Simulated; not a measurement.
**InGaAs₂: a line through a two-coordinate scan**

How does the energy of InGaAs2 (R3m, No. 160; 4 atoms in the cell) vary with lattice constant c, at lattice constant a (and b) = 4.049 Å?

Program: an electronic-structure code. Level of theory: DFT PBEsol, scalar-relativistic, plane waves, PAW. These are calculated values, not measurements.

5 further runs of the same task are left out: 1 that didn't finish, 4 set aside as unsound or not needed. Runs told in other sessions of the task aren't counted.

## (1) Starting point

It takes space group R3m (No. 160, trigonal). The conventional cell has a = 4.153 Å, b = 4.153 Å, c = 20.426 Å, α = 90.00°, β = 90.00°, γ = 120.00°. In (site symmetry 3m) has 4 As at 2.59 to 2.63 Å in its first shell of neighbours. Around Ga (site symmetry 3m) lie 4 As at 2.45 to 2.51 Å. As (site symmetry 3m) has 1 Ga at 2.45 Å and 3 In at 2.59 Å in its first shell of neighbours. Around As (site symmetry 3m) lie 3 Ga at 2.51 Å and 1 In at 2.63 Å.

Coordinates:

```xyz
4
Lattice="2.0766 1.1989 6.8086 -2.0766 1.1989 6.8086 0.0000 -2.3979 6.8086" Properties=species:S:1:pos:R:3 pbc="T T T"
In    0.0000    0.0000   12.7528
Ga    0.0000    0.0000    2.5530
As    0.0000    0.0000    0.1076
As    0.0000    0.0000   10.1187
```

It goes back to an entry of the Materials Project, which need not be the stable form.

This cell was relaxed beforehand with the same method: volume 25.43 Å³/atom, gap on the mesh none (metal).

## (2) What is varied

The energy is mapped over the lattice constants a and c of the conventional cell.

First coordinate, lattice constant a (and b): 5 values from 3.946 to 4.361 Å. Second coordinate, lattice constant c: 5 values from 17.97 to 22.88 Å.

Nothing else is relaxed (fractional coordinates fixed). Energies count from the relaxed crystal. Points are written as (first, second).

## (3) The run at (4.049 Å, 17.97 Å)

Input file input.yaml:

```yaml
crystal:
  lattice:
    - [2.0247, 1.16896109, 5.9915333333]
    - [-2.0247, 1.16896109, 5.9915333333]
    - [0.0, -2.33792218, 5.9915333333]
  atoms:
    - { symbol: In, position: [0.6243506465, 0.6243506465, 0.6243506465] }
    - { symbol: Ga, position: [0.1249907377, 0.1249907377, 0.1249907377] }
    - { symbol: As, position: [0.0052661235, 0.0052661235, 0.0052661235] }
    - { symbol: As, position: [0.4953934923, 0.4953934923, 0.4953934923] }
basis:
  ecutwfc: 420
kpoints:
  mp_grid: { grid: [12, 12, 12] }
hamiltonian:
  xc: pbesol
  pseudopotentials: { kind: paw, paw: { folder: soft_1 } }
scf:
  occupations: { method: gaussian, width: 0.15 }
output:
  forces: true
  stress: true
  eigenvalues: true
```

Launch:

```bash
$ dft run input.yaml --threads 2 --pin off --max-ram 4096MiB --backend cpu --events-out ev --progress --plain --runs-dir out
```

Standard output (excerpt; [...] marks lines left out):

```text
Warning: <dir> the record states the generating functional pbe (its physics header spells it `PBE`), which answers neither for hamiltonian.xc's functional nor for the pbesol family's — results may be inconsistent (PPs are generated against a specific XC)
[...]
Warning: RAYON_NUM_THREADS=2 ignored (pool sized by the plan → 2); use --threads N
[...]
Pseudopotentials: kind: paw
Pseudopotential: In, paw, valence charge 13, recommended cutoff 420 eV (normal), <dir>
Pseudopotential: Ga, paw, valence charge 13, recommended cutoff 420 eV (normal), <dir>
Pseudopotential: As, paw, valence charge 15, recommended cutoff 420 eV (normal), <dir>
Functional definition: PBEsol
[...]
Crystal: 4 atoms, lattice volume = 85.084 Å³
Basis set: ecut = 420 eV, 1671 PW (Γ), FFT grids on a1−a3, a2−a3, a3, exchange–correlation on 60×60×90 points (8 copies of the dense FFT grid, shifted against one another)
Bands: 34, of which v1, the nominal top of the filled ones, is band 28 counted from 1 (27 counted from 0)
Symmetry: 6 space group operations
Space group: R3m (ITA 160), of the structure as read, at distance tolerance 4.4e-5 Å
k-points: 189 of 1728 (time reversal used)
[...]
SCF iter   1: F=—  HF=-18894.691823 eV  |F-HF|=—  |Δ(HF+E_count)|=         —  Δρ=4.12e-2  dr2=1.05e0  ethr=3.10e-3  ⟨swp⟩=6.1  Hψ=26822  notcnv=0
[...]
SCF iter   9: F=-18894.433461 eV  HF=-18894.433461 eV  |F-HF|=3.56e-8  |Δ(HF+E_count)|=   7.18e-7  Δρ=5.95e-6  dr2=3.02e-8  ethr=1.79e-10  ⟨swp⟩=8.8  Hψ=29546  notcnv=0
[...]
SCF converged after 9 iterations
Free energy (F): -18894.433461 eV
[...]
E sigma→0 (E₀):  -18894.433442 eV
Entropy (-TS):   -0.000039 eV (-0.010 meV/atom)
Fermi energy:    10.281832 eV
[...]
--- Forces (eV/Å), atoms counted from 1 ---
  atom   1  In     0.00000000    -0.00000000     2.19619692
  atom   2  Ga     0.00000000     0.00000000     2.61425705
  atom   3  As     0.00000000    -0.00000000    -2.33957213
  atom   4  As     0.00000000     0.00000000    -2.47086336
[...]
--- Stress (GPa, compression-positive) ---
        9.346917       0.000000       0.000000
        0.000000       9.346917      -0.000000
        0.000000      -0.000000      37.194810
  P = ⅓ Tr σ = 18.6295 GPa (186.295 kbar)
--- Band table (eV; the first three rows and the last of 189) ---
[...]
```

It took 51 s on 2 threads of Arm Neoverse N1, shared host; peak memory 0.64 GiB.

Energy on the map's scale: 304 meV/atom.

## (4) Grid point (4.049 Å, 19.20 Å)

input.yaml: that of step 3 with these lines changed.

```diff
@@ -2,5 +2,5 @@
   lattice:
-    - [2.0247, 1.16896109, 5.9915333333]
-    - [-2.0247, 1.16896109, 5.9915333333]
-    - [0.0, -2.33792218, 5.9915333333]
+    - [2.0247, 1.16896109, 6.4000333333]
+    - [-2.0247, 1.16896109, 6.4000333333]
+    - [0.0, -2.33792218, 6.4000333333]
   atoms:
```

Launch:

```bash
$ dft run input.yaml --threads 2 --pin off --max-ram 4096MiB --backend cpu --events-out ev --progress --plain --runs-dir out
```

Standard output (excerpt; [...] marks lines left out):

```text
Warning: <dir> the record states the generating functional pbe (its physics header spells it `PBE`), which answers neither for hamiltonian.xc's functional nor for the pbesol family's — results may be inconsistent (PPs are generated against a specific XC)
[...]
Warning: RAYON_NUM_THREADS=2 ignored (pool sized by the plan → 2); use --threads N
[...]
[... 5 set-up lines as earlier in the session ...]
[...]
Crystal: 4 atoms, lattice volume = 90.885 Å³
Basis set: ecut = 420 eV, 1773 PW (Γ), FFT grids on a1−a3, a2−a3, a3, exchange–correlation on 60×60×96 points (8 copies of the dense FFT grid, shifted against one another)
Bands: 34, of which v1, the nominal top of the filled ones, is band 28 counted from 1 (27 counted from 0)
[... 1 set-up line as earlier in the session ...]
Space group: R3m (ITA 160), of the structure as read, at distance tolerance 4.5e-5 Å
k-points: 189 of 1728 (time reversal used)
[...]
SCF iter   1: F=—  HF=-18895.555250 eV  |F-HF|=—  |Δ(HF+E_count)|=         —  Δρ=3.86e-2  dr2=9.40e-1  ethr=3.10e-3  ⟨swp⟩=5.9  Hψ=25948  notcnv=0
[...]
SCF iter   9: F=-18895.326703 eV  HF=-18895.326703 eV  |F-HF|=2.35e-8  |Δ(HF+E_count)|=   6.97e-7  Δρ=3.82e-6  dr2=1.42e-8  ethr=1.79e-10  ⟨swp⟩=7.9  Hψ=27916  notcnv=0
[...]
SCF converged after 9 iterations
Free energy (F): -18895.326703 eV
[...]
E sigma→0 (E₀):  -18895.326663 eV
Entropy (-TS):   -0.000080 eV (-0.020 meV/atom)
Fermi energy:    9.310899 eV
[...]
--- Forces (eV/Å), atoms counted from 1 ---
  atom   1  In     0.00000000    -0.00000000     0.42314256
  atom   2  Ga     0.00000000     0.00000000     0.71496270
  atom   3  As     0.00000000     0.00000000    -0.49400034
  atom   4  As     0.00000000    -0.00000000    -0.64408723
[...]
--- Stress (GPa, compression-positive) ---
        6.692776       0.000000       0.000000
        0.000000       6.692776       0.000000
        0.000000       0.000000      14.218519
  P = ⅓ Tr σ = 9.2014 GPa (92.014 kbar)
--- Band table (eV; the first three rows and the last of 189) ---
[...]
```

It took 53 s on 2 threads of Arm Neoverse N1, shared host; peak memory 0.67 GiB.

Energy on the map's scale: 81 meV/atom.

## (5) Grid point (4.049 Å, 20.43 Å)

input.yaml: that of step 4 with these lines changed.

```diff
@@ -2,5 +2,5 @@
   lattice:
-    - [2.0247, 1.16896109, 6.4000333333]
-    - [-2.0247, 1.16896109, 6.4000333333]
-    - [0.0, -2.33792218, 6.4000333333]
+    - [2.0247, 1.16896109, 6.8085588006]
+    - [-2.0247, 1.16896109, 6.8085588006]
+    - [0.0, -2.33792218, 6.8085588006]
   atoms:
```

Launch:

```bash
$ dft run input.yaml --threads 2 --pin off --max-ram 4096MiB --backend cpu --events-out ev --progress --plain --runs-dir out
```

Standard output (excerpt; [...] marks lines left out):

```text
Warning: <dir> the record states the generating functional pbe (its physics header spells it `PBE`), which answers neither for hamiltonian.xc's functional nor for the pbesol family's — results may be inconsistent (PPs are generated against a specific XC)
[...]
Warning: RAYON_NUM_THREADS=2 ignored (pool sized by the plan → 2); use --threads N
[...]
[... 5 set-up lines as earlier in the session ...]
[...]
Crystal: 4 atoms, lattice volume = 96.687 Å³
Basis set: ecut = 420 eV, 1895 PW (Γ), FFT grids on a1−a3, a2−a3, a3, exchange–correlation on 60×60×100 points (8 copies of the dense FFT grid, shifted against one another)
Bands: 34, of which v1, the nominal top of the filled ones, is band 28 counted from 1 (27 counted from 0)
[... 1 set-up line as earlier in the session ...]
Space group: R3m (ITA 160), of the structure as read, at distance tolerance 4.6e-5 Å
k-points: 189 of 1728 (time reversal used)
[...]
SCF iter   1: F=—  HF=-18895.802192 eV  |F-HF|=—  |Δ(HF+E_count)|=         —  Δρ=3.68e-2  dr2=8.97e-1  ethr=3.10e-3  ⟨swp⟩=5.9  Hψ=25685  notcnv=0
[...]
SCF iter   9: F=-18895.581056 eV  HF=-18895.581056 eV  |F-HF|=1.39e-8  |Δ(HF+E_count)|=   5.25e-7  Δρ=3.55e-6  dr2=1.43e-8  ethr=1.79e-10  ⟨swp⟩=7.6  Hψ=27722  notcnv=0
[...]
SCF converged after 9 iterations
Free energy (F): -18895.581056 eV
[...]
E sigma→0 (E₀):  -18895.580898 eV
Entropy (-TS):   -0.000316 eV (-0.079 meV/atom)
Fermi energy:    8.434741 eV
[...]
--- Forces (eV/Å), atoms counted from 1 ---
  atom   1  In     0.00000000     0.00000000    -0.34980806
  atom   2  Ga     0.00000000    -0.00000000    -0.17006192
  atom   3  As     0.00000000    -0.00000000     0.33959663
  atom   4  As     0.00000000    -0.00000000     0.18028150
[...]
--- Stress (GPa, compression-positive) ---
        4.706969       0.000000       0.000000
        0.000000       4.706969       0.000000
        0.000000       0.000000       1.093285
  P = ⅓ Tr σ = 3.5024 GPa (35.024 kbar)
--- Band table (eV; the first three rows and the last of 189) ---
[...]
```

Run time: 54 s. Hardware: 2 threads of Arm Neoverse N1, shared host; peak memory 0.69 GiB.

Energy on the map's scale: 17 meV/atom.

## (6) Point (4.049 Å, 21.65 Å)

input.yaml: that of step 5 with these lines changed.

```diff
@@ -2,5 +2,5 @@
   lattice:
-    - [2.0247, 1.16896109, 6.8085588006]
-    - [-2.0247, 1.16896109, 6.8085588006]
-    - [0.0, -2.33792218, 6.8085588006]
+    - [2.0247, 1.16896109, 7.2170666667]
+    - [-2.0247, 1.16896109, 7.2170666667]
+    - [0.0, -2.33792218, 7.2170666667]
   atoms:
```

Launch:

```bash
$ dft run input.yaml --threads 2 --pin off --max-ram 4096MiB --backend cpu --events-out ev --progress --plain --runs-dir out
```

Standard output (excerpt; [...] marks lines left out):

```text
Warning: <dir> the record states the generating functional pbe (its physics header spells it `PBE`), which answers neither for hamiltonian.xc's functional nor for the pbesol family's — results may be inconsistent (PPs are generated against a specific XC)
[...]
Warning: RAYON_NUM_THREADS=2 ignored (pool sized by the plan → 2); use --threads N
[...]
[... 5 set-up lines as earlier in the session ...]
[...]
Crystal: 4 atoms, lattice volume = 102.488 Å³
Basis set: ecut = 420 eV, 2011 PW (Γ), FFT grids on a1−a3, a2−a3, a3, exchange–correlation on 60×60×108 points (8 copies of the dense FFT grid, shifted against one another)
Bands: 34, of which v1, the nominal top of the filled ones, is band 28 counted from 1 (27 counted from 0)
[... 1 set-up line as earlier in the session ...]
Space group: R3m (ITA 160), of the structure as read, at distance tolerance 4.7e-5 Å
k-points: 189 of 1728 (time reversal used)
[...]
SCF iter   1: F=—  HF=-18895.704741 eV  |F-HF|=—  |Δ(HF+E_count)|=         —  Δρ=3.50e-2  dr2=8.93e-1  ethr=3.10e-3  ⟨swp⟩=5.8  Hψ=25962  notcnv=0
[...]
SCF iter  12: F=-18895.477365 eV  HF=-18895.477365 eV  |F-HF|=4.90e-9  |Δ(HF+E_count)|=   1.56e-8  Δρ=3.38e-6  dr2=2.11e-8  ethr=1.79e-10  ⟨swp⟩=7.8  Hψ=26359  notcnv=0
[...]
SCF converged after 12 iterations
Free energy (F): -18895.477365 eV
[...]
E sigma→0 (E₀):  -18895.477032 eV
Entropy (-TS):   -0.000665 eV (-0.166 meV/atom)
Fermi energy:    7.721669 eV
[...]
--- Forces (eV/Å), atoms counted from 1 ---
  atom   1  In     0.00000000     0.00000000    -0.53976151
  atom   2  Ga     0.00000000     0.00000000    -0.45009749
  atom   3  As    -0.00000000    -0.00000000     0.56890671
  atom   4  As     0.00000000    -0.00000000     0.42093302
[...]
--- Stress (GPa, compression-positive) ---
        3.165826       0.000000       0.000000
        0.000000       3.165826       0.000000
        0.000000       0.000000      -6.057661
  P = ⅓ Tr σ = 0.0913 GPa (0.913 kbar)
--- Band table (eV; the first three rows and the last of 189) ---
[...]
```

Run time: 71 s. Hardware: 2 threads of Arm Neoverse N1, shared host; peak memory 0.71 GiB.

On the map this point reads 43 meV/atom.

## (7) The run at (4.049 Å, 22.88 Å)

input.yaml: that of step 6 with these lines changed.

```diff
@@ -2,5 +2,5 @@
   lattice:
-    - [2.0247, 1.16896109, 7.2170666667]
-    - [-2.0247, 1.16896109, 7.2170666667]
-    - [0.0, -2.33792218, 7.2170666667]
+    - [2.0247, 1.16896109, 7.6256]
+    - [-2.0247, 1.16896109, 7.6256]
+    - [0.0, -2.33792218, 7.6256]
   atoms:
```

Launch:

```bash
$ dft run input.yaml --threads 2 --pin off --max-ram 4096MiB --backend cpu --events-out ev --progress --plain --runs-dir out
```

Standard output (excerpt; [...] marks lines left out):

```text
Warning: <dir> the record states the generating functional pbe (its physics header spells it `PBE`), which answers neither for hamiltonian.xc's functional nor for the pbesol family's — results may be inconsistent (PPs are generated against a specific XC)
[...]
Warning: RAYON_NUM_THREADS=2 ignored (pool sized by the plan → 2); use --threads N
[...]
[... 5 set-up lines as earlier in the session ...]
[...]
Crystal: 4 atoms, lattice volume = 108.289 Å³
Basis set: ecut = 420 eV, 2101 PW (Γ), FFT grids on a1−a3, a2−a3, a3, exchange–correlation on 60×60×108 points (8 copies of the dense FFT grid, shifted against one another)
Bands: 34, of which v1, the nominal top of the filled ones, is band 28 counted from 1 (27 counted from 0)
[... 1 set-up line as earlier in the session ...]
Space group: R3m (ITA 160), of the structure as read, at distance tolerance 4.8e-5 Å
k-points: 189 of 1728 (time reversal used)
[...]
SCF iter   1: F=—  HF=-18895.429503 eV  |F-HF|=—  |Δ(HF+E_count)|=         —  Δρ=3.35e-2  dr2=9.18e-1  ethr=3.10e-3  ⟨swp⟩=5.8  Hψ=26028  notcnv=0
[...]
SCF iter   9: F=-18895.185637 eV  HF=-18895.185638 eV  |F-HF|=4.62e-8  |Δ(HF+E_count)|=   5.66e-7  Δρ=5.61e-6  dr2=4.65e-8  ethr=1.79e-10  ⟨swp⟩=9.9  Hψ=31769  notcnv=0
[...]
SCF converged after 9 iterations
Free energy (F): -18895.185637 eV
[...]
E sigma→0 (E₀):  -18895.184245 eV
Entropy (-TS):   -0.002785 eV (-0.696 meV/atom)
Fermi energy:    7.065421 eV
[...]
--- Forces (eV/Å), atoms counted from 1 ---
  atom   1  In    -0.00000000    -0.00000000    -0.41346554
  atom   2  Ga    -0.00000000    -0.00000000    -0.37583539
  atom   3  As     0.00000000     0.00000000     0.45742686
  atom   4  As     0.00000000     0.00000000     0.33180169
[...]
--- Stress (GPa, compression-positive) ---
        1.914771       0.000000      -0.000000
        0.000000       1.914771      -0.000000
       -0.000000      -0.000000      -9.582010
  P = ⅓ Tr σ = -1.9175 GPa (-19.175 kbar)
--- Band table (eV; the first three rows and the last of 189) ---
[...]
```

Wall time 68 s (2 threads of Arm Neoverse N1, shared host); peak memory 0.73 GiB.

That is 116 meV/atom from the zero.

## (8) The line in numbers

```
lattice constant c (Å)  step  energy (meV/atom)  slope (meV/atom per Å)  pressure (GPa)  band gap on the k-mesh (eV)  largest force on an atom (eV/Å)
                 17.97     3                304                    −275            18.6                         0.50                             2.61
                 19.20     4                 81                    −105             9.2                         0.33                             0.71
                 20.43     5                 17                      −8             3.5                         0.00                             0.35
                 21.65     6                 43                      45             0.1                         0.00                             0.57
                 22.88     7                116                      71            −1.9                         0.00                             0.46
```

Energies count from the relaxed crystal. Slopes come from the forces (and the stress, where the cell changes), not from differences of energies.

What this shows: Of the points computed the energy is lowest at 20.43 Å, 17 meV/atom from the zero. A fit to energies and slopes at the lowest point and its two neighbours puts the minimum at 20.573 Å, with a curvature of about 54 meV/atom per Å². The well is lopsided: two grid steps out, the energy rises by 287 meV/atom towards smaller values and 99 meV/atom towards larger ones. The highest point computed, at 17.97 Å, lies 287 meV/atom above the lowest. The gap on the mesh reads zero on part of the line; semilocal functionals close small gaps early. This is one cut through a surface in two coordinates; the map's lowest point lies off it. A rigid map gives upper bounds: relaxing the other coordinates can only lower a point. The gap on the mesh closes on part of the grid.

Spin-orbit coupling is left out, though the cell holds In; it can move the gap.
